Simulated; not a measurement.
**Sn (I4/mmm): check of PAW against all-electron LAPW, by script**

How well does PAW follow the all-electron answer for Sn (I4/mmm)? The task is a check of PAW against all-electron LAPW, for Sn (I4/mmm).

Computed with an electronic-structure code through its Python package. The levels of theory stand in the script.

### Step 1. The system

The structure is tetragonal, space group I4/mmm (No. 139). Conventional cell: a = 3.182 Å, b = 3.182 Å, c = 5.831 Å, α = 90.00°, β = 90.00°, γ = 90.00°. Sn (site symmetry 4/mmm) has 4 Sn at 3.18 Å as nearest neighbours.

sn.cif, read by the script:

```cif
data_Sn
_cell_length_a 3.682660
_cell_length_b 3.682660
_cell_length_c 3.682660
_cell_angle_alpha 128.81639
_cell_angle_beta 128.81639
_cell_angle_gamma 75.30619
_symmetry_space_group_name_H-M 'P 1'
_symmetry_Int_Tables_number 1
loop_
_symmetry_equiv_pos_as_xyz
'x, y, z'
loop_
_atom_site_label
_atom_site_type_symbol
_atom_site_fract_x
_atom_site_fract_y
_atom_site_fract_z
Sn1 Sn    0.000000    0.000000    0.000000
```

### Step 2. Script

sn.py

```python
"""Checking the PAW result for Sn with LAPW."""

import dft
from ase.io import read
import numpy as np


def count_gap(report):
    # lowest empty less highest filled band, counting bands; zero where they overlap
    return max(report.get("gap_by_band_count_ev") or 0.0, 0.0)


def main() -> None:
    atoms = read("sn.cif")
    system = dft.Crystal.from_ase(atoms)

    calculation = (
        system.calculation()
        .functional("pbesol")
        .kpoints(15, 15, 15)
        .occupations("Fermi-Dirac")
        .stress()
        .forces()
        .band_table()
    )
    variants = {
        "PAW": calculation.pseudopotentials("paw"),
        "LAPW": calculation.pseudopotentials("all_electron", lapw=True),
    }
    # totals differ by the cores that each treatment holds, so compare what does not depend on them
    rows = []
    for label, variant in variants.items():
        data = variant.run().report
        levels = np.array(data["eigenvalues_ev"][0]) - data["fermi_energy_ev"]
        print(label, "levels at the first k-point near E_F:", np.round(levels[np.abs(levels) < 5], 3))
        rows.append((label, data["n_electrons"], np.trace(data["stress_gpa"]) / 3, count_gap(data)))
    for row in rows:
        print("; ".join(f"{name} = {round(v, 4) if isinstance(v, float) else v}" for name, v in zip(["treatment", "electrons in bands", "P GPa", "gap by band count eV"], row)))


if __name__ == "__main__":
    main()
```

### Step 3. Launch

Command:

```console
> python sn.py
```

Log:

```text
DeckWarning: basis.ecutwfc = 420 eV, auto-derived from the records' recommended cutoffs: set by Sn (normal level)
PAW levels at the first k-point near E_F: []
LAPW levels at the first k-point near E_F: []
treatment = PAW; electrons in bands = 14.0; P GPa = -4.0645; gap by band count eV = 0.0
treatment = LAPW; electrons in bands = 22.0; P GPa = -4.0609; gap by band count eV = 0.0
```

(Warnings from the package without file and line.)

It took 28 s on 1 thread of Arm Neoverse V2, shared host; peak memory 0.64 GiB.

### Step 4. The engine's runs

From the records of these 2 runs:

```
run    potentials  energy (eV/atom)  pressure (GPa)  SCF cycles  CPU time (s)
  1           paw        -5949.6918           -4.06           6           4.5
  2  all_electron      -168014.9397           -4.06           8            23
```

Energies are free energies F = E - TS of the smeared occupations. Totals hang on method, basis and potentials, so only like runs compare.

### Step 5. What came out

| quantity | value |
| --- | --- |
| runs compared | 2 |
| difference in pressure | 0.00 GPa |

PAW gives -4.065 GPa and LAPW -4.061 GPa, 0.004 GPa apart. They took 4.5 and 23.0 s of processor time. Reading the output:
- The computed bands are complete only to about 5.4 eV above the Fermi level.
- This isn't the structure that Sn takes at ambient conditions.
- Pressure is positive in compression; the treatments may keep other shells as core, so totals and counts of electrons can differ.
